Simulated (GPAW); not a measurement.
Input of a GPAW 26.7.0 run:

The input run.py:

```python
from ase import Atoms
from ase.dft.bandgap import bandgap
from ase.io import write
from ase.units import GPa
from gpaw import GPAW, PW, setup_paths

setup_paths.insert(0, '.')

atoms = Atoms(['V', 'Ti', 'N', 'C'],
              cell=[[1.4877030959, 0.8589257829, 4.8954086366],
                    [-1.4877030959, 0.8589257829, 4.8954086366],
                    [0.0, -1.7178515658, 4.8954086366]],
              scaled_positions=[[0.252668, 0.252668, 0.252668],
                                [0.748259, 0.748259, 0.748259],
                                [0.501517, 0.501517, 0.501517],
                                [0.997556, 0.997556, 0.997556]],
              pbc=True)
atoms.set_initial_magnetic_moments([2.0, 1.0, 0.0, 0.0])

calc = GPAW(mode=PW(800),
            xc='PBEsol',
            kpts={'size': (7, 7, 7), 'gamma': True},
            occupations={'name': 'fermi-dirac', 'width': 0.05},
            nbands=33,
            convergence={'density': 1e-05, 'energy': 1e-05},
            maxiter=150,
            txt='gpaw.txt')
atoms.calc = calc
energy = atoms.get_potential_energy()
forces = atoms.get_forces()
stress = atoms.get_stress()
calc.write('gs.gpw')
write('result.traj', atoms)
print(f'Energy: {energy:.6f} eV')
print('Forces (eV/A):')
print(forces.round(4))
print('Stress (GPa):', (stress / GPa).round(3))
print('Moments:', calc.get_magnetic_moments().round(3))
print('Fermi level:', round(calc.get_fermi_level(), 4), 'eV')
print(f'Gap: {bandgap(calc)[0]:.4f} eV, direct: {bandgap(calc, direct=True)[0]:.4f} eV')

path = atoms.cell.bandpath('GLB1,BZGX,QFP1Z,LP', npoints=60, eps=1e-4)
bs_calc = calc.fixed_density(kpts=path, symmetry='off', nbands=46,
                             convergence={'bands': 'CBM+6.0', 'eigenstates': 1e-6}, txt='bands.txt')
bs = bs_calc.band_structure()
bs.write('bs.json')
print(f'Gap on the path: {bandgap(bs_calc)[0]:.4f} eV')
```

Potentials or basis: PAW data sets generated in the run's folder for this functional, pw.

Run with:

```bash
$ gpaw-setup -f PBEsol C N Ti V
$ OMP_NUM_THREADS=1 python run.py
```

Problem. What does it give for the net moment?

Solution. 0.00 μB per cell.

Problem. What does it give for the band gap along the path?

Solution. None (metal or under the smearing width).

Problem. Estimate the pressure.

Solution. -8.4 GPa.

Problem. Predict the largest force.

Solution. 0.065 eV/Å.

Forces on the atoms (eV/Å):
```
V    0.000  0.000 -0.038
Ti   0.000  0.000  0.063
N    0.000  0.000 -0.065
C    0.000  0.000  0.039
```

Caveat: the program warned that so skewed a cell can give wrong results.

Cost: the PBEsol band structure behind this (4 atoms in its input) took 9.6 min of wall time on one thread of Arm Neoverse V2. The host was shared with other jobs.
